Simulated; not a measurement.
# Si: biaxial against axial strain, part 2 of 3

This session takes Si and sets out to map the energy over biaxial and axial strain.

DFT r2SCAN, scalar-relativistic, plane waves, PAW. The steps go on from the part before.

## 11. At p = 0.030, q = 0.030

The input, input.yaml:

```yaml
crystal:
  lattice:
    - [2.6991590993, 0.0, 0.0]
    - [-1.3495795497, 2.3375403489, 0.0]
    - [0.0, 0.0, 2.5403450217]
  atoms:
    - { symbol: Si, position: [0.0, 0.0, 0.0] }
basis:
  ecutwfc: 500
kpoints:
  mp_grid: { grid: [24, 24, 20] }
hamiltonian:
  xc: r2scan
scf:
  occupations: { method: gaussian, width: 0.15 }
output:
  forces: true
  stress: true
  eigenvalues: true
  write_density: true
  write_potential: true
  elf: true
  volumetric_format: npy
```

Launch:

```sh
dft run input.yaml --threads 1 --pin off --max-ram 2560MiB --backend cpu --events-out ev --progress --plain --runs-dir out
```

The program printed, shortened:

```text
Warning: RAYON_NUM_THREADS=1 ignored (pool sized by the plan → 1); use --threads N
[...]
Pseudopotentials: kind: paw
Pseudopotential: Si, paw, valence charge 4, recommended cutoff 500 eV (meta_gga), Si.paw
Functional definition: r2SCAN
[...]
Crystal: 1 atoms, lattice volume = 16.028 Å³
Basis set: ecut = 500 eV, 405 PW (Γ), exchange–correlation on 80×80×80 points (64 copies of the dense FFT grid, shifted against one another)
[...]
Entropy (-TS):   -0.004542 eV (-4.542 meV/atom)
Fermi energy:    9.134477 eV
[...]
--- Forces (eV/Å), atoms counted from 1 ---
  atom   1  Si     0.00000000     0.00000000     0.00000000
[...]
--- Stress (GPa, compression-positive) ---
       -6.334088       0.000000       0.000000
        0.000000      -6.334088       0.000000
        0.000000       0.000000      -7.620393
  P = ⅓ Tr σ = -6.7629 GPa (-67.629 kbar)
--- Band table (eV; the first three rows and the last of 671) ---
  k-point 0: bands = ["-5.0090", "16.8959", "16.9189", "19.2073", "19.2073", "21.7416"]
[...]
```

It took 15 s on 1 thread of Intel Xeon Platinum 8259CL at 2.50GHz (Skylake/Cascade Lake), shared host; peak memory 0.47 GiB.

Density in a lattice plane of the grid's cell (edges 2.70 and 2.54 Å, at 0.000 of the third edge), which holds Si.

Ten even steps from ' ' (0.03 e/Å³) to '@' (0.46 e/Å³):
```
  ....--==**##%%####**********####%%##**==--....
::::--==++**######****++++++****######**++==--::
====++****######****++++==++++****######****++==
##############**++++==========++++**############
@@@@%%%%%%##**++++==----------==++++**##%%%%%%@@
@@@@@@%%####**++==----::::::----==++**####%%@@@@
@@@@@@%%##**++==----::::::::::----==++**##%%@@@@
@@@@%%####**++==--::::::..::::::--==++**####%%@@
@@%%%%##**++====--::::::..::::::--====++**##%%%%
@@@@%%####**++==--::::::..::::::--==++**####%%@@
@@@@@@%%##**++==----::::::::::----==++**##%%@@@@
@@@@@@%%####**++==----::::::----==++**####%%@@@@
@@@@%%%%%%##**++++==----------==++++**##%%%%%%@@
##############**++++==========++++**############
====++****######****++++==++++****######****++==
::::--==++**######****++++++****######**++==--::
  ....--==**##%%####**********####%%##**==--....
    ..::==**##%%####**********####%%##**==::..  
```
Columns run along the first of these edges and rows up along the second, over one cell in 24 and 18 even steps from the bottom left corner. Atoms in the plane (fractional): Si at (0.00, 0.00).

ELF in the same plane.

Values, 12 rows by 12 columns:
```
0.49 0.37 0.37 0.57 0.69 0.67 0.63 0.67 0.69 0.57 0.37 0.37
0.42 0.42 0.49 0.61 0.64 0.59 0.54 0.59 0.64 0.61 0.49 0.42
0.69 0.68 0.67 0.65 0.57 0.45 0.39 0.45 0.57 0.65 0.67 0.68
0.86 0.84 0.78 0.65 0.48 0.31 0.24 0.31 0.48 0.65 0.78 0.84
0.90 0.87 0.79 0.62 0.39 0.21 0.14 0.21 0.39 0.62 0.79 0.87
0.90 0.87 0.78 0.61 0.36 0.17 0.11 0.17 0.36 0.61 0.78 0.87
0.90 0.87 0.79 0.62 0.39 0.21 0.14 0.21 0.39 0.62 0.79 0.87
0.86 0.84 0.78 0.65 0.48 0.31 0.24 0.31 0.48 0.65 0.78 0.84
0.69 0.68 0.67 0.65 0.57 0.45 0.39 0.45 0.57 0.65 0.67 0.68
0.42 0.42 0.49 0.61 0.64 0.59 0.54 0.59 0.64 0.61 0.49 0.42
0.49 0.37 0.37 0.57 0.69 0.67 0.63 0.67 0.69 0.57 0.37 0.37
0.73 0.46 0.35 0.56 0.71 0.70 0.67 0.70 0.71 0.56 0.35 0.46
```
Columns run along the first of these edges and rows up along the second, over one cell in 12 and 12 even steps from the bottom left corner. Atoms in the plane (fractional): Si at (0.00, 0.00).

Both are smooth fields of the valence electrons: close to the nuclei they are not physical.

Outside the cores ELF peaks at 0.90 on the Si–Si line, 1.0 Å from Si.

## 12. p = -0.030, q = -0.015

The input, input.yaml:

```yaml
crystal:
  lattice:
    - [2.5419265304, 0.0, 0.0]
    - [-1.2709632652, 2.2013729499, 0.0]
    - [0.0, 0.0, 2.4293590741]
  atoms:
    - { symbol: Si, position: [0.0, 0.0, 0.0] }
basis:
  ecutwfc: 500
kpoints:
  mp_grid: { grid: [24, 24, 20] }
hamiltonian:
  xc: r2scan
scf:
  occupations: { method: gaussian, width: 0.15 }
output:
  forces: true
  stress: true
  eigenvalues: true
```

Launch:

```sh
dft run input.yaml --threads 1 --pin off --max-ram 2560MiB --backend cpu --events-out ev --progress --plain --runs-dir out
```

The program printed, shortened:

```text
[...]
SCF converged after 6 iterations
Free energy (F): -638.579710 eV
[...]
E sigma→0 (E₀):  -638.578002 eV
Entropy (-TS):   -0.003416 eV (-3.416 meV/atom)
Fermi energy:    11.362268 eV
[...]
--- Forces (eV/Å), atoms counted from 1 ---
  atom   1  Si     0.00000000    -0.00000000     0.00000000
[...]
--- Stress (GPa, compression-positive) ---
       14.016747       0.000000       0.000000
        0.000000      14.016747       0.000000
        0.000000       0.000000      10.373938
  P = ⅓ Tr σ = 12.8025 GPa (128.025 kbar)
--- Band table (eV; the first three rows and the last of 671) ---
  k-point 0: bands = ["-4.3294", "19.0805", "19.7985", "23.6648", "23.6648", "24.8133"]
[...]
```

It took 15 s on 1 thread of Intel Xeon Platinum 8259CL at 2.50GHz (Skylake/Cascade Lake), shared host; peak memory 0.45 GiB.

## 13. Point p = -0.030, q = 0.015

Edit input.yaml of step 12 so:

```diff
@@ -4,3 +4,3 @@
     - [-1.2709632652, 2.2013729499, 0.0]
-    - [0.0, 0.0, 2.4293590741]
+    - [0.0, 0.0, 2.5033497058]
   atoms:
```

Launch:

```sh
dft run input.yaml --threads 1 --pin off --max-ram 2560MiB --backend cpu --events-out ev --progress --plain --runs-dir out
```

The program printed, shortened:

```text
[...]
SCF converged after 6 iterations
Free energy (F): -638.591181 eV
[...]
E sigma→0 (E₀):  -638.589263 eV
Entropy (-TS):   -0.003836 eV (-3.836 meV/atom)
Fermi energy:    10.898154 eV
[...]
--- Forces (eV/Å), atoms counted from 1 ---
  atom   1  Si     0.00000000    -0.00000000     0.00000000
[...]
--- Stress (GPa, compression-positive) ---
       12.354183       0.000000       0.000000
        0.000000      12.354183       0.000000
        0.000000       0.000000      -0.465877
  P = ⅓ Tr σ = 8.0808 GPa (80.808 kbar)
--- Band table (eV; the first three rows and the last of 671) ---
  k-point 0: bands = ["-4.4870", "18.1649", "18.2710", "23.5115", "23.5115", "24.5908"]
[...]
```

Run time: 9.4 s. Hardware: 1 thread of Intel Xeon Platinum 8259CL at 2.50GHz (Skylake/Cascade Lake), shared host; peak memory 0.46 GiB.

## 14. p = -0.015, q = -0.030

Edit input.yaml of step 13 so:

```diff
@@ -2,5 +2,5 @@
   lattice:
-    - [2.5419265304, 0.0, 0.0]
-    - [-1.2709632652, 2.2013729499, 0.0]
-    - [0.0, 0.0, 2.5033497058]
+    - [2.5812346727, 0.0, 0.0]
+    - [-1.2906173364, 2.2354147996, 0.0]
+    - [0.0, 0.0, 2.3923637583]
   atoms:
```

Launch:

```sh
dft run input.yaml --threads 1 --pin off --max-ram 2560MiB --backend cpu --events-out ev --progress --plain --runs-dir out
```

The program printed, shortened:

```text
[...]
SCF converged after 6 iterations
Free energy (F): -638.592380 eV
[...]
E sigma→0 (E₀):  -638.590339 eV
Entropy (-TS):   -0.004081 eV (-4.081 meV/atom)
Fermi energy:    11.150545 eV
[...]
--- Forces (eV/Å), atoms counted from 1 ---
  atom   1  Si     0.00000000    -0.00000000     0.00000000
[...]
--- Stress (GPa, compression-positive) ---
        8.783395       0.000000       0.000000
        0.000000       8.783395       0.000000
        0.000000       0.000000      14.997952
  P = ⅓ Tr σ = 10.8549 GPa (108.549 kbar)
--- Band table (eV; the first three rows and the last of 671) ---
  k-point 0: bands = ["-4.3839", "19.1681", "20.5387", "22.5842", "22.5842", "24.1752"]
[...]
```

Run time: 9.6 s. Hardware: 1 thread of Intel Xeon Platinum 8259CL at 2.50GHz (Skylake/Cascade Lake), shared host; peak memory 0.45 GiB.

## 15. p = -0.015, q = 0.000

Edit input.yaml of step 14 so:

```diff
@@ -4,3 +4,3 @@
     - [-1.2906173364, 2.2354147996, 0.0]
-    - [0.0, 0.0, 2.3923637583]
+    - [0.0, 0.0, 2.46635439]
   atoms:
@@ -19 +19,5 @@
   eigenvalues: true
+  write_density: true
+  write_potential: true
+  elf: true
+  volumetric_format: npy
```

Launch:

```sh
dft run input.yaml --threads 1 --pin off --max-ram 2560MiB --backend cpu --events-out ev --progress --plain --runs-dir out
```

The program printed, shortened:

```text
[...]
SCF converged after 6 iterations
Free energy (F): -638.616206 eV
[...]
E sigma→0 (E₀):  -638.614301 eV
Entropy (-TS):   -0.003810 eV (-3.810 meV/atom)
Fermi energy:    10.713215 eV
[...]
--- Forces (eV/Å), atoms counted from 1 ---
  atom   1  Si     0.00000000    -0.00000000     0.00000000
[...]
--- Stress (GPa, compression-positive) ---
        7.104686      -0.000000       0.000000
       -0.000000       7.104686       0.000000
        0.000000       0.000000       3.204223
  P = ⅓ Tr σ = 5.8045 GPa (58.045 kbar)
--- Band table (eV; the first three rows and the last of 671) ---
  k-point 0: bands = ["-4.5307", "18.4063", "18.8316", "22.4431", "22.4431", "23.9654"]
[...]
```

It took 13 s on 1 thread of Intel Xeon Platinum 8259CL at 2.50GHz (Skylake/Cascade Lake), shared host; peak memory 0.45 GiB.

Density in a lattice plane of the grid's cell (edges 2.58 and 2.47 Å, at 0.000 of the third edge), which holds Si.

Values in e/Å³, 12 rows by 12 columns:
```
0.08 0.12 0.24 0.36 0.39 0.36 0.34 0.36 0.39 0.36 0.24 0.12
0.22 0.25 0.32 0.37 0.35 0.31 0.29 0.31 0.35 0.37 0.32 0.25
0.40 0.40 0.40 0.36 0.30 0.25 0.24 0.25 0.30 0.36 0.40 0.40
0.49 0.47 0.41 0.33 0.25 0.20 0.18 0.20 0.25 0.33 0.41 0.47
0.49 0.46 0.38 0.29 0.22 0.17 0.15 0.17 0.22 0.29 0.38 0.46
0.48 0.45 0.37 0.28 0.20 0.16 0.14 0.16 0.20 0.28 0.37 0.45
0.49 0.46 0.38 0.29 0.22 0.17 0.15 0.17 0.22 0.29 0.38 0.46
0.49 0.47 0.41 0.33 0.25 0.20 0.18 0.20 0.25 0.33 0.41 0.47
0.40 0.40 0.40 0.36 0.30 0.25 0.24 0.25 0.30 0.36 0.40 0.40
0.22 0.25 0.32 0.37 0.35 0.31 0.29 0.31 0.35 0.37 0.32 0.25
0.08 0.12 0.24 0.36 0.39 0.36 0.34 0.36 0.39 0.36 0.24 0.12
0.03 0.08 0.21 0.35 0.40 0.38 0.36 0.38 0.40 0.35 0.21 0.08
```
Columns run along the first of these edges and rows up along the second, over one cell in 12 and 12 even steps from the bottom left corner. Atoms in the plane (fractional): Si at (0.00, 0.00).

ELF in the same plane.

Ten even steps from ' ' (0.14) to '@' (0.91):
```
++--::::::--==****##############****==--::::::--
--::::::::--==****##**********##****==--::::::::
::::::::--==++**********************++==--::::::
==========++++**++++++++++++++++++**++++========
**************++++====------====++++************
%%%%%%%%####**++==----::::::----==++**####%%%%%%
@@@@@@%%%%##**++==--::......::--==++**##%%%%@@@@
@@@@@@@@%%##**++--::..      ..::--++**##%%@@@@@@
@@@@@@@@%%##**==--..          ..--==**##%%@@@@@@
@@@@@@@@%%##**==--..          ..--==**##%%@@@@@@
@@@@@@@@%%##**==--..          ..--==**##%%@@@@@@
@@@@@@@@%%##**++--::..      ..::--++**##%%@@@@@@
@@@@@@%%%%##**++==--::......::--==++**##%%%%@@@@
%%%%%%%%####**++==----::::::----==++**####%%%%%%
**************++++====------====++++************
==========++++**++++++++++++++++++**++++========
::::::::--==++**********************++==--::::::
--::::::::--==****##**********##****==--::::::::
++--::::::--==****##############****==--::::::--
##++--::..--==**##################**==--..::--++
```
Columns run along the first of these edges and rows up along the second, over one cell in 24 and 20 even steps from the bottom left corner. Atoms in the plane (fractional): Si at (0.00, 0.00).

Both are smooth fields of the valence electrons: close to the nuclei they are not physical.

The highest ELF values outside the cores: 0.91 on the Si–Si line, 1.1 Å from Si.

## 16. Point p = -0.015, q = 0.030

Edit input.yaml of step 15 so:

```diff
@@ -4,3 +4,3 @@
     - [-1.2906173364, 2.2354147996, 0.0]
-    - [0.0, 0.0, 2.46635439]
+    - [0.0, 0.0, 2.5403450217]
   atoms:
@@ -19,5 +19 @@
   eigenvalues: true
-  write_density: true
-  write_potential: true
-  elf: true
-  volumetric_format: npy
```

Launch:

```sh
dft run input.yaml --threads 1 --pin off --max-ram 2560MiB --backend cpu --events-out ev --progress --plain --runs-dir out
```

The program printed, shortened:

```text
[...]
SCF converged after 6 iterations
Free energy (F): -638.611636 eV
[...]
E sigma→0 (E₀):  -638.609674 eV
Entropy (-TS):   -0.003925 eV (-3.925 meV/atom)
Fermi energy:    10.269486 eV
[...]
--- Forces (eV/Å), atoms counted from 1 ---
  atom   1  Si    -0.00000000    -0.00000000    -0.00000000
[...]
--- Stress (GPa, compression-positive) ---
        5.931011      -0.000000       0.000000
       -0.000000       5.931011       0.000000
        0.000000       0.000000      -5.864633
  P = ⅓ Tr σ = 1.9991 GPa (19.991 kbar)
--- Band table (eV; the first three rows and the last of 671) ---
  k-point 0: bands = ["-4.6810", "17.2809", "17.6348", "22.2943", "22.2943", "23.7516"]
[...]
```

Wall time 11 s (1 thread of Intel Xeon Platinum 8259CL at 2.50GHz (Skylake/Cascade Lake), shared host); peak memory 0.45 GiB.

## 17. Point p = 0.000, q = -0.015

Edit input.yaml of step 16 so:

```diff
@@ -2,5 +2,5 @@
   lattice:
-    - [2.5812346727, 0.0, 0.0]
-    - [-1.2906173364, 2.2354147996, 0.0]
-    - [0.0, 0.0, 2.5403450217]
+    - [2.6205428149, 0.0, 0.0]
+    - [-1.3102714075, 2.2694566494, 0.0]
+    - [0.0, 0.0, 2.4293590741]
   atoms:
```

Launch:

```sh
dft run input.yaml --threads 1 --pin off --max-ram 2560MiB --backend cpu --events-out ev --progress --plain --runs-dir out
```

The program printed, shortened:

```text
Warning: RAYON_NUM_THREADS=1 ignored (pool sized by the plan → 1); use --threads N
[...]
[... 3 set-up lines as earlier in the session ...]
[...]
Crystal: 1 atoms, lattice volume = 14.448 Å³
Basis set: ecut = 500 eV, 393 PW (Γ), exchange–correlation on 80×80×72 points (64 copies of the dense FFT grid, shifted against one another)
[...]
Entropy (-TS):   -0.004357 eV (-4.357 meV/atom)
Fermi energy:    10.520736 eV
[...]
--- Forces (eV/Å), atoms counted from 1 ---
  atom   1  Si     0.00000000     0.00000000     0.00000000
[...]
--- Stress (GPa, compression-positive) ---
        2.775282       0.000000       0.000000
        0.000000       2.775282       0.000000
        0.000000       0.000000       7.063007
  P = ⅓ Tr σ = 4.2045 GPa (42.045 kbar)
--- Band table (eV; the first three rows and the last of 671) ---
  k-point 0: bands = ["-4.5813", "18.4877", "19.5322", "21.4213", "21.4213", "23.3586"]
[...]
```

Run time: 9.7 s. Hardware: 1 thread of Intel Xeon Platinum 8259CL at 2.50GHz (Skylake/Cascade Lake), shared host; peak memory 0.45 GiB.

## 18. p = 0.000, q = 0.015

Edit input.yaml of step 17 so:

```diff
@@ -4,3 +4,3 @@
     - [-1.3102714075, 2.2694566494, 0.0]
-    - [0.0, 0.0, 2.4293590741]
+    - [0.0, 0.0, 2.5033497058]
   atoms:
```

Launch:

```sh
dft run input.yaml --threads 1 --pin off --max-ram 2560MiB --backend cpu --events-out ev --progress --plain --runs-dir out
```

The program printed, shortened:

```text
Warning: RAYON_NUM_THREADS=1 ignored (pool sized by the plan → 1); use --threads N
[...]
[... 3 set-up lines as earlier in the session ...]
[...]
Crystal: 1 atoms, lattice volume = 14.888 Å³
Basis set: ecut = 500 eV, 393 PW (Γ), exchange–correlation on 80×80×80 points (64 copies of the dense FFT grid, shifted against one another)
[...]
Entropy (-TS):   -0.004175 eV (-4.175 meV/atom)
Fermi energy:    10.092424 eV
[...]
--- Forces (eV/Å), atoms counted from 1 ---
  atom   1  Si     0.00000000     0.00000000     0.00000000
[...]
--- Stress (GPa, compression-positive) ---
        1.501235       0.000000       0.000000
       -0.000000       1.501235       0.000000
        0.000000       0.000000      -2.554046
  P = ⅓ Tr σ = 0.1495 GPa (1.495 kbar)
--- Band table (eV; the first three rows and the last of 671) ---
  k-point 0: bands = ["-4.7213", "17.7632", "17.9127", "21.2846", "21.2846", "23.1567"]
[...]
```

Wall time 9.8 s (1 thread of Intel Xeon Platinum 8259CL at 2.50GHz (Skylake/Cascade Lake), shared host); peak memory 0.46 GiB.

## 19. Point p = 0.015, q = -0.030

Edit input.yaml of step 18 so:

```diff
@@ -2,5 +2,5 @@
   lattice:
-    - [2.6205428149, 0.0, 0.0]
-    - [-1.3102714075, 2.2694566494, 0.0]
-    - [0.0, 0.0, 2.5033497058]
+    - [2.6598509571, 0.0, 0.0]
+    - [-1.3299254786, 2.3034984991, 0.0]
+    - [0.0, 0.0, 2.3923637583]
   atoms:
```

Launch:

```sh
dft run input.yaml --threads 1 --pin off --max-ram 2560MiB --backend cpu --events-out ev --progress --plain --runs-dir out
```

The program printed, shortened:

```text
[...]
SCF converged after 6 iterations
Free energy (F): -638.612900 eV
[...]
E sigma→0 (E₀):  -638.610916 eV
Entropy (-TS):   -0.003969 eV (-3.969 meV/atom)
Fermi energy:    10.315273 eV
[...]
--- Forces (eV/Å), atoms counted from 1 ---
  atom   1  Si    -0.00000000     0.00000000     0.00000000
[...]
--- Stress (GPa, compression-positive) ---
       -0.461881      -0.000000       0.000000
       -0.000000      -0.461881       0.000000
        0.000000       0.000000      10.525130
  P = ⅓ Tr σ = 3.2005 GPa (32.005 kbar)
--- Band table (eV; the first three rows and the last of 671) ---
  k-point 0: bands = ["-4.6386", "18.5042", "20.2688", "20.4427", "20.4427", "22.7697"]
[...]
```

Wall time 10 s (1 thread of Intel Xeon Platinum 8259CL at 2.50GHz (Skylake/Cascade Lake), shared host); peak memory 0.46 GiB.

## 20. Point p = 0.015, q = 0.000

Edit input.yaml of step 19 so:

```diff
@@ -4,3 +4,3 @@
     - [-1.3299254786, 2.3034984991, 0.0]
-    - [0.0, 0.0, 2.3923637583]
+    - [0.0, 0.0, 2.46635439]
   atoms:
```

Launch:

```sh
dft run input.yaml --threads 1 --pin off --max-ram 2560MiB --backend cpu --events-out ev --progress --plain --runs-dir out
```

The program printed, shortened:

```text
[...]
SCF converged after 6 iterations
Free energy (F): -638.628058 eV
[...]
E sigma→0 (E₀):  -638.625722 eV
Entropy (-TS):   -0.004672 eV (-4.672 meV/atom)
Fermi energy:    9.919260 eV
[...]
--- Forces (eV/Å), atoms counted from 1 ---
  atom   1  Si    -0.00000000    -0.00000000     0.00000000
[...]
--- Stress (GPa, compression-positive) ---
       -2.102491      -0.000000       0.000000
       -0.000000      -2.102491       0.000000
        0.000000       0.000000       0.731141
  P = ⅓ Tr σ = -1.1579 GPa (-11.579 kbar)
--- Band table (eV; the first three rows and the last of 671) ---
  k-point 0: bands = ["-4.7684", "17.8395", "18.5758", "20.3181", "20.3181", "22.5791"]
[...]
```

Wall time 10 s (1 thread of Intel Xeon Platinum 8259CL at 2.50GHz (Skylake/Cascade Lake), shared host); peak memory 0.45 GiB.

## 21. At p = 0.015, q = 0.030

Edit input.yaml of step 20 so:

```diff
@@ -4,3 +4,3 @@
     - [-1.3299254786, 2.3034984991, 0.0]
-    - [0.0, 0.0, 2.46635439]
+    - [0.0, 0.0, 2.5403450217]
   atoms:
```

Launch:

```sh
dft run input.yaml --threads 1 --pin off --max-ram 2560MiB --backend cpu --events-out ev --progress --plain --runs-dir out
```

The program printed, shortened:

```text
Warning: RAYON_NUM_THREADS=1 ignored (pool sized by the plan → 1); use --threads N
[...]
[... 3 set-up lines as earlier in the session ...]
[...]
Crystal: 1 atoms, lattice volume = 15.565 Å³
Basis set: ecut = 500 eV, 405 PW (Γ), exchange–correlation on 80×80×80 points (64 copies of the dense FFT grid, shifted against one another)
[...]
Entropy (-TS):   -0.004399 eV (-4.399 meV/atom)
Fermi energy:    9.500077 eV
[...]
--- Forces (eV/Å), atoms counted from 1 ---
  atom   1  Si    -0.00000000     0.00000000     0.00000000
[...]
--- Stress (GPa, compression-positive) ---
       -2.981371      -0.000000       0.000000
       -0.000000      -2.981371       0.000000
        0.000000       0.000000      -7.173944
  P = ⅓ Tr σ = -4.3789 GPa (-43.789 kbar)
--- Band table (eV; the first three rows and the last of 671) ---
  k-point 0: bands = ["-4.9019", "17.0385", "17.1498", "20.1852", "20.1852", "22.3848"]
[...]
```

Run time: 10 s. Hardware: 1 thread of Intel Xeon Platinum 8259CL at 2.50GHz (Skylake/Cascade Lake), shared host; peak memory 0.46 GiB.

## 22. p = 0.030, q = -0.015

Edit input.yaml of step 21 so:

```diff
@@ -2,5 +2,5 @@
   lattice:
-    - [2.6598509571, 0.0, 0.0]
-    - [-1.3299254786, 2.3034984991, 0.0]
-    - [0.0, 0.0, 2.5403450217]
+    - [2.6991590993, 0.0, 0.0]
+    - [-1.3495795497, 2.3375403489, 0.0]
+    - [0.0, 0.0, 2.4293590741]
   atoms:
```

Launch:

```sh
dft run input.yaml --threads 1 --pin off --max-ram 2560MiB --backend cpu --events-out ev --progress --plain --runs-dir out
```

The program printed, shortened:

```text
[...]
SCF converged after 6 iterations
Free energy (F): -638.615415 eV
[...]
E sigma→0 (E₀):  -638.613375 eV
Entropy (-TS):   -0.004081 eV (-4.081 meV/atom)
Fermi energy:    9.726456 eV
[...]
--- Forces (eV/Å), atoms counted from 1 ---
  atom   1  Si     0.00000000     0.00000000     0.00000000
[...]
--- Stress (GPa, compression-positive) ---
       -4.698467       0.000000       0.000000
       -0.000000      -4.698467       0.000000
        0.000000       0.000000       3.456999
  P = ⅓ Tr σ = -1.9800 GPa (-19.800 kbar)
--- Band table (eV; the first three rows and the last of 671) ---
  k-point 0: bands = ["-4.8224", "17.8528", "19.2720", "19.3918", "19.3918", "22.0181"]
[...]
```

Run time: 9.6 s. Hardware: 1 thread of Intel Xeon Platinum 8259CL at 2.50GHz (Skylake/Cascade Lake), shared host; peak memory 0.46 GiB.

(Part 2 of 3 ends here.)
